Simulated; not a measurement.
# SiGeH6 (singlet): wave-function methods side by side at distance Ge1–H5 along a hydrogen transfer = 1.808 Å, cc-pVDZ

Aim: climb from Hartree-Fock through coupled cluster and multireference methods for SiGeH6 (singlet) at one geometry and basis, and see what each rung misses.

Computed with an electronic-structure code, Gaussian basis. Level: cc-pVDZ, core rule «outside noble gas», up to 19 orbitals frozen.

To be run: UHF; CCSD(T) on RHF; CCSD(T) on UHF; BCCD(T) on RHF; CISD; CCSDT(Q) on RHF; CASSCF and NEVPT2, 2 electrons in 2 orbitals; CASSCF and NEVPT2, 8 electrons in 8 orbitals.

6 further runs of the same task are left out: 6 that didn't finish.

## (1) The geometry

The geometry derives from fragments relaxed apart (PBE0/def2-TZVP) and kept rigid, so it is no stationary point. A hydrogen atom is moved between rigid fragments. No spin-orbit coupling is included. The filled d shell of Ge may be among the frozen orbitals whatever the setting's name suggests; the logs give the count.

8 atoms, charge 0, spin multiplicity 1.

Atoms are counted from 1 here; the program's logs count them from 0.

Bond lengths: Ge1–H2 1.534 Å, Ge1–H3 1.534 Å, Ge1–H4 1.534 Å, Ge1–H5 1.808 Å, H5–Si6 1.549 Å, Si6–H7 1.526 Å, Si6–H8 1.526 Å. Angles: H2–Ge1–H3 109.5°, H2–Ge1–H4 109.5°, H2–Ge1–H5 109.5°, H3–Ge1–H4 109.5°, H3–Ge1–H5 109.5°, H4–Ge1–H5 109.5°, Ge1–H5–Si6 180.0°, H5–Si6–H7 113.7°, H5–Si6–H8 113.7°, H7–Si6–H8 91.2°.

In the tables R marks a restricted determinant and U an unrestricted one; 'frontier' is the active space of 8 electrons in 8 orbitals; 'pair' is the active space of 2 electrons in 2 orbitals; energies count from the table's Hartree-Fock row.

## (2) UHF

in.yaml reads:

```yaml
crystal:
  periodic: [false, false, false]
  atoms:
    - {symbol: Ge, position_ang: [-0.960543, 0.016507, 0.000000]}
    - {symbol: H, position_ang: [-1.471993, 1.463106, 0.000001]}
    - {symbol: H, position_ang: [-1.471993, -0.706793, 1.252791]}
    - {symbol: H, position_ang: [-1.471993, -0.706793, -1.252792]}
    - {symbol: H, position_ang: [0.847457, 0.016507, 0.000000]}
    - {symbol: Si, position_ang: [2.396457, 0.016507, 0.000000]}
    - {symbol: H, position_ang: [3.008637, -0.857778, 1.090012]}
    - {symbol: H, position_ang: [3.008637, -0.857777, -1.090013]}
basis:
  gaussian: {orbitals: cc-pVDZ}
magnetization: {spin_polarized: true, initial_magnetization: 0}
hamiltonian: {xc: hf}
output: {orbitals: {seedname: orbitals}}
```

On the command line:

```sh
$ dft run in.yaml --threads 1 --pin off --events-out ev --progress --plain --max-ram 2393MiB
```

Standard output:

```text
Functional definition: HF
  name "HF"
  cite "Fock, Z. Phys. 61, 126 (1930) doi:10.1007/BF01340294"
  parent pbe
  exchange = exact_x
  correlation = 0
767 factors; integrals over basis functions are off by at most 1.2e-3 eV
mean field evaluation 1: about -64425.0045 eV, gradient 9.7e0 eV
mean field evaluation 2: about -64425.0082 eV, gradient 9.7e0 eV
mean field evaluation 4: about -64426.0756 eV, gradient 1.1e0 eV
mean field evaluation 8: about -64426.0907 eV, gradient 1.5e-3 eV
mean field evaluation 16: about -64426.3378 eV, gradient 1.0e-2 eV
mean field evaluation 32: about -64425.8910 eV, gradient 2.0e0 eV
mean field evaluation 64: about -64424.5030 eV, gradient 4.5e0 eV
mean field evaluation 96: about -64426.0897 eV, gradient 1.9e-1 eV
mean field -64426.33775864 eV, -2367.6242428896 hartree, gradient 4.9e-5 eV, S^2 0.653834; 3 other end points of the search recorded, 0 dependent functions left out
reference -64426.33775864 eV, -2367.6242428896 hartree; 26, 26 occupied and 49, 49 virtual orbitals, 767 factors
Total energy: -64426.33775864 eV, -2367.6242428896 hartree
```

Wall time 7 s (1 thread of AMD EPYC 7R43, shared host).

From the report: ⟨S²⟩ of the determinant 0.654 (pure singlet: 0.00). The determinant is far from a pure spin state, so its energy mixes those of several spin states (harmless only where they are near-degenerate, as at dissociation).

The unrestricted solution breaks the spin symmetry, so the restricted determinant is unstable here.

## (3) CCSD(T) on RHF

in.yaml: that of step 2 with these lines changed.

```diff
@@ -13,4 +13,3 @@
   gaussian: {orbitals: cc-pVDZ}
-magnetization: {spin_polarized: true, initial_magnetization: 0}
-hamiltonian: {xc: hf}
-output: {orbitals: {seedname: orbitals}}
+magnetization: {spin_polarized: false}
+correlation: {method: ccsd_t, electrons: outside_noble_gas}
```

The command is unchanged.

Standard output (excerpt; [...] marks lines left out):

```text
Functional definition: HF
  name "HF"
  cite "Fock, Z. Phys. 61, 126 (1930) doi:10.1007/BF01340294"
  parent pbe
[...]
767 factors; integrals over basis functions are off by at most 1.2e-3 eV
[...]
mean field -64426.09071822 eV, -2367.6151643217 hartree, gradient 1.8e-6 eV, S^2 0.000000; 0 other end points of the search recorded, 0 dependent functions left out; unrestricted orbitals would lower it
19 core orbitals not correlated: weight in the atoms' cores, before any rotation towards them, 1.000 or more for the frozen orbitals, at most 0.000 for the correlated occupied ones
reference -64426.09071822 eV, -2367.6151643217 hartree; 7, 7 occupied and 49, 49 virtual orbitals, 767 factors
second order -5.96901646 eV of doubles, -0.00000000 eV of singles
cycle   1  -7.01604100 eV  change    -1.0e0 eV  update   9.0e-2
[...]
cycle  11  -7.46506572 eV  change   -9.7e-6 eV  update   1.4e-5
perturbative correction -0.22278763 eV, -0.0081872942 hartree
Total energy: -64433.77857156 eV, -2367.8976877212 hartree
```

Run time: 3 s. Hardware: 1 thread of AMD EPYC 7R43, shared host.

From the report: correlation -7.6879 eV; T1 0.024; largest double amplitude 0.14.

## (4) CCSD(T) on UHF

in.yaml: that of step 3 with these lines changed.

```diff
@@ -13,3 +13,3 @@
   gaussian: {orbitals: cc-pVDZ}
-magnetization: {spin_polarized: false}
+magnetization: {spin_polarized: true, initial_magnetization: 0}
 correlation: {method: ccsd_t, electrons: outside_noble_gas}
```

The command is unchanged.

Standard output (excerpt; [...] marks lines left out):

```text
Functional definition: HF
  name "HF"
  cite "Fock, Z. Phys. 61, 126 (1930) doi:10.1007/BF01340294"
  parent pbe
[...]
767 factors; integrals over basis functions are off by at most 1.2e-3 eV
[...]
mean field -64426.33775864 eV, -2367.6242428897 hartree, gradient 1.8e-6 eV, S^2 0.653827; 9 other end points of the search recorded, 0 dependent functions left out
determinant -64426.33775864 eV, -2367.6242428897 hartree, with singles and doubles -64433.47333111 eV, -2367.8864703414 hartree
determinant -64424.72930274 eV, -2367.5651332256 hartree, with singles and doubles -64432.09921497 eV, -2367.8359725048 hartree
determinant -64426.09071822 eV, -2367.6151643217 hartree, with singles and doubles -64433.55481033 eV, -2367.8894646476 hartree
19 core orbitals not correlated: weight in the atoms' cores, before any rotation towards them, 0.999 or more for the frozen orbitals, at most 0.000 for the correlated occupied ones
reference -64426.33775864 eV, -2367.6242428897 hartree; 7, 7 occupied and 49, 49 virtual orbitals, 767 factors
second order -5.55535466 eV of doubles, -0.00000000 eV of singles
cycle   1  -7.13792876 eV  change   -2.4e-3 eV  update   7.7e-3
[...]
cycle  12  -7.16880435 eV  change    6.7e-6 eV  update   8.6e-6
perturbative correction -0.21852948 eV, -0.0080308102 hartree
Total energy: -64433.72509246 eV, -2367.8957224004 hartree
```

Wall time 19 s (1 thread of AMD EPYC 7R43, shared host); peak memory 0.26 GiB.

From the report: ⟨S²⟩ of the determinant 0.654 (pure singlet: 0.00); correlation -7.3873 eV; T1 0.066; largest double amplitude 0.14. The determinant is far from a pure spin state, so its energy mixes those of several spin states (harmless only where they are near-degenerate, as at dissociation).

## (5) BCCD(T) on RHF

in.yaml: that of step 4 with these lines changed.

```diff
@@ -13,3 +13,3 @@
   gaussian: {orbitals: cc-pVDZ}
-magnetization: {spin_polarized: true, initial_magnetization: 0}
-correlation: {method: ccsd_t, electrons: outside_noble_gas}
+magnetization: {spin_polarized: false}
+correlation: {method: bccd_t, electrons: outside_noble_gas}
```

Launched as before.

Standard output (excerpt; [...] marks lines left out):

```text
Functional definition: HF
  name "HF"
  cite "Fock, Z. Phys. 61, 126 (1930) doi:10.1007/BF01340294"
  parent pbe
[...]
767 factors; integrals over basis functions are off by at most 1.2e-3 eV
[...]
mean field -64426.09071822 eV, -2367.6151643217 hartree, gradient 1.8e-6 eV, S^2 0.000000; 0 other end points of the search recorded, 0 dependent functions left out; unrestricted orbitals would lower it
19 core orbitals not correlated: weight in the atoms' cores, before any rotation towards them, 1.000 or more for the frozen orbitals, at most 0.000 for the correlated occupied ones
reference -64426.09071822 eV, -2367.6151643217 hartree; 7, 7 occupied and 49, 49 virtual orbitals, 767 factors
second order -5.96901646 eV of doubles, -0.00000000 eV of singles
cycle   1  -7.03461221 eV  change    -1.1e0 eV  update   9.0e-2
[...]
cycle  11  -7.45410912 eV  change   -1.0e-5 eV  update   1.3e-5
perturbative correction -0.23365005 eV, -0.0085864810 hartree
Total energy: -64433.77847739 eV, -2367.8976842604 hartree
```

Run time: 3.1 s. Hardware: 1 thread of AMD EPYC 7R43, shared host.

From the report: correlation -7.6878 eV; largest double amplitude 0.15.

## (6) CISD

in.yaml: that of step 5 with these lines changed.

```diff
@@ -13,3 +13,2 @@
   gaussian: {orbitals: cc-pVDZ}
-magnetization: {spin_polarized: false}
-correlation: {method: bccd_t, electrons: outside_noble_gas}
+correlation: {active_space: {ras: {orbitals: [7, 0, 49], electrons: 14, max_holes: 2, max_particles: 2}, fixed_orbitals: true}}
```

The command is unchanged.

Standard output:

```text
Functional definition: HF
  name "HF"
  cite "Fock, Z. Phys. 61, 126 (1930) doi:10.1007/BF01340294"
  parent pbe
  exchange = exact_x
  correlation = 0
767 factors; integrals over basis functions are off by at most 1.2e-3 eV
mean field evaluation 1: about -64425.0045 eV, gradient 1.4e1 eV
mean field evaluation 2: about -64425.0082 eV, gradient 1.4e1 eV
mean field evaluation 4: about -64426.0756 eV, gradient 1.6e0 eV
mean field evaluation 8: about -64426.0907 eV, gradient 1.3e-3 eV
mean field -64426.09071822 eV, -2367.6151643217 hartree, gradient 1.8e-6 eV, S^2 0.000000; 0 other end points of the search recorded, 0 dependent functions left out
reference -64426.09071822 eV, -2367.6151643217 hartree; 26, 26 occupied and 49, 49 virtual orbitals, 767 factors
state -64432.72356705 eV, -2367.8589170203 hartree
Total energy: -64432.72356705 eV, -2367.8589170203 hartree
```

Wall time 3.4 s (1 thread of AMD EPYC 7R43, shared host).

From the report: 84,724 determinants.

## (7) CCSDT(Q) on RHF

in.yaml: that of step 6 with these lines changed.

```diff
@@ -13,2 +13,3 @@
   gaussian: {orbitals: cc-pVDZ}
-correlation: {active_space: {ras: {orbitals: [7, 0, 49], electrons: 14, max_holes: 2, max_particles: 2}, fixed_orbitals: true}}
+magnetization: {spin_polarized: false}
+correlation: {method: ccsdt_q, electrons: outside_noble_gas}
```

Launched as before.

Standard output (excerpt; [...] marks lines left out):

```text
Functional definition: HF
  name "HF"
  cite "Fock, Z. Phys. 61, 126 (1930) doi:10.1007/BF01340294"
  parent pbe
[...]
1480 factors; integrals over basis functions are off by at most 2.5e-7 eV
[...]
mean field -64426.09085901 eV, -2367.6151694956 hartree, gradient 1.7e-6 eV, S^2 0.000000; 0 other end points of the search recorded, 0 dependent functions left out; unrestricted orbitals would lower it
19 core orbitals not correlated: weight in the atoms' cores, before any rotation towards them, 1.000 or more for the frozen orbitals, at most 0.000 for the correlated occupied ones
reference -64426.09085901 eV, -2367.6151694956 hartree; 7, 7 occupied and 49, 49 virtual orbitals, 1480 factors
second order -5.96909341 eV of doubles, -0.00000000 eV of singles
cycle   1  -7.01604129 eV  change    -1.0e0 eV  update   9.9e-2
[...]
cycle  19  -7.73704142 eV  change   -8.5e-7 eV  update   2.0e-7
perturbative correction -0.01373826 eV, -0.0005048717 hartree
Total energy: -64433.84163869 eV, -2367.9000053953 hartree
```

Wall time 52 s (1 thread of AMD EPYC 7R43, shared host); peak memory 0.64 GiB.

From the report: correlation -7.7508 eV; T1 0.027; largest double amplitude 0.20.

## (8) CASSCF and NEVPT2, 2 electrons in 2 orbitals

in.yaml: that of step 7 with these lines changed.

```diff
@@ -13,3 +13,2 @@
   gaussian: {orbitals: cc-pVDZ}
-magnetization: {spin_polarized: false}
-correlation: {method: ccsdt_q, electrons: outside_noble_gas}
+correlation: {method: sc_nevpt2, electrons: outside_noble_gas, active_space: {window: {electrons: 2, orbitals: 2}}}
```

The command is unchanged.

Standard output:

```text
Functional definition: HF
  name "HF"
  cite "Fock, Z. Phys. 61, 126 (1930) doi:10.1007/BF01340294"
  parent pbe
  exchange = exact_x
  correlation = 0
767 factors; integrals over basis functions are off by at most 1.2e-3 eV
mean field evaluation 1: about -64425.0045 eV, gradient 1.4e1 eV
mean field evaluation 2: about -64425.0082 eV, gradient 1.4e1 eV
mean field evaluation 4: about -64426.0756 eV, gradient 1.6e0 eV
mean field evaluation 8: about -64426.0907 eV, gradient 1.3e-3 eV
mean field -64426.09071822 eV, -2367.6151643217 hartree, gradient 1.8e-6 eV, S^2 0.000000; 0 other end points of the search recorded, 0 dependent functions left out; unrestricted orbitals would lower it
reference -64426.09071822 eV, -2367.6151643217 hartree; 26, 26 occupied and 49, 49 virtual orbitals, 767 factors
state -64426.67493747 eV, -2367.6366339834 hartree
state -64426.67493747 eV, -2367.6366339834 hartree; corrected -64432.24223369 eV, -2367.8412283458 hartree
Total energy: -64432.24223369 eV, -2367.8412283458 hartree
```

Wall time 3.8 s (1 thread of AMD EPYC 7R43, shared host).

From the report: 4 determinants; active occupations 1.86, 0.14.

## (9) CASSCF and NEVPT2, 8 electrons in 8 orbitals

in.yaml: that of step 8 with these lines changed.

```diff
@@ -13,2 +13,2 @@
   gaussian: {orbitals: cc-pVDZ}
-correlation: {method: sc_nevpt2, electrons: outside_noble_gas, active_space: {window: {electrons: 2, orbitals: 2}}}
+correlation: {method: sc_nevpt2, electrons: outside_noble_gas, active_space: {window: {electrons: 8, orbitals: 8}}}
```

Launched as before.

Standard output (excerpt; [...] marks lines left out):

```text
Functional definition: HF
  name "HF"
  cite "Fock, Z. Phys. 61, 126 (1930) doi:10.1007/BF01340294"
  parent pbe
[...]
767 factors; integrals over basis functions are off by at most 1.2e-3 eV
[...]
mean field -64426.09071822 eV, -2367.6151643217 hartree, gradient 1.8e-6 eV, S^2 0.000000; 0 other end points of the search recorded, 0 dependent functions left out; unrestricted orbitals would lower it
reference -64426.09071822 eV, -2367.6151643217 hartree; 26, 26 occupied and 49, 49 virtual orbitals, 767 factors
state -64427.97879481 eV, -2367.6845498568 hartree
state -64427.97879481 eV, -2367.6845498568 hartree; corrected -64432.30935407 eV, -2367.8436949742 hartree
state -64427.85890945 eV, -2367.6801441510 hartree
state -64427.85890945 eV, -2367.6801441510 hartree; corrected -64432.26574106 eV, -2367.8420922255 hartree
state -64427.97879481 eV, -2367.6845498568 hartree; corrected -64432.30935407 eV, -2367.8436949742 hartree
state -64427.92948194 eV, -2367.6827376421 hartree
state -64427.92948194 eV, -2367.6827376421 hartree; corrected -64432.22243198 eV, -2367.8405006464 hartree
state -64427.97879481 eV, -2367.6845498568 hartree; corrected -64432.30935407 eV, -2367.8436949742 hartree
Total energy: -64432.30935407 eV, -2367.8436949742 hartree
```

Run time: 32 s. Hardware: 1 thread of AMD EPYC 7R43, shared host.

From the report: 2,500 determinants; active occupations 1.98, 1.98, 1.97, 1.86, 0.13, 0.03, 0.02, 0.02.

## (10) All levels against the top one

No level here is safe as a reference; RCCSDT(Q) serves as a yardstick only. Rows without a time come out of other runs: HF, MP2 and CCSD of CCSD(T), CCSDT of CCSDT(Q), CASSCF and MRCISD of the multireference runs.

Differences are taken before rounding.

```tsv
method	energy from the lowest RHF (kJ/mol)	from RCCSDT(Q) (kJ/mol)	time
RHF	0.0	+747.9	
UHF	-23.8	+724.0	
RMP2	-575.9	+171.9	
UMP2	-559.8	+188.0	
CISD	-640.0	+107.9	3.4 s
RCCSD	-720.3	+27.6	
UCCSD	-715.5	+32.3	
RCCSD(T)	-741.8	+6.1	3 s
UCCSD(T)	-736.6	+11.2	19 s
BCCD(T)	-741.8	+6.1	3.1 s
RCCSDT	-746.5	+1.3	
RCCSDT(Q)	-747.9	0	52 s
CASSCF pair	-56.4	+691.5	
NEVPT2 pair	-593.5	+154.3	3.8 s
CASSCF frontier	-182.2	+565.7	
NEVPT2 frontier	-600.0	+147.8	32 s
```

Among the levels timed on like hardware and quicker than the yardstick, those that no quicker one beats, quickest first: RCCSD(T) (3 s, +6.1 kJ/mol).

## (11) What came out

| quantity | value |
| --- | --- |
| RCCSDT(Q) below the RHF energy | -7.7509 eV |
| RMP2 from RCCSDT(Q) | +171.9 kJ/mol |
| UMP2 from RCCSDT(Q) | +188.0 kJ/mol |
| RCCSD from RCCSDT(Q) | +27.6 kJ/mol |
| RCCSD(T) from RCCSDT(Q) | +6.1 kJ/mol |
| UCCSD(T) from RCCSDT(Q) | +11.2 kJ/mol |
| NEVPT2 pair from RCCSDT(Q) | +154.3 kJ/mol |
| NEVPT2 frontier from RCCSDT(Q) | +147.8 kJ/mol |
| T1 diagnostic | 0.024 |

RCCSD(T) lands +6.1 kJ/mol from the yardstick (0.8 % of the correlation energy). CCSD(T) misses by +6.1 kJ/mol on the restricted determinant and by +11.2 kJ/mol on the unrestricted one; the two need not hold the same state or core. Warnings: restricted reference is unstable; spin contamination; large T1 diagnostic.
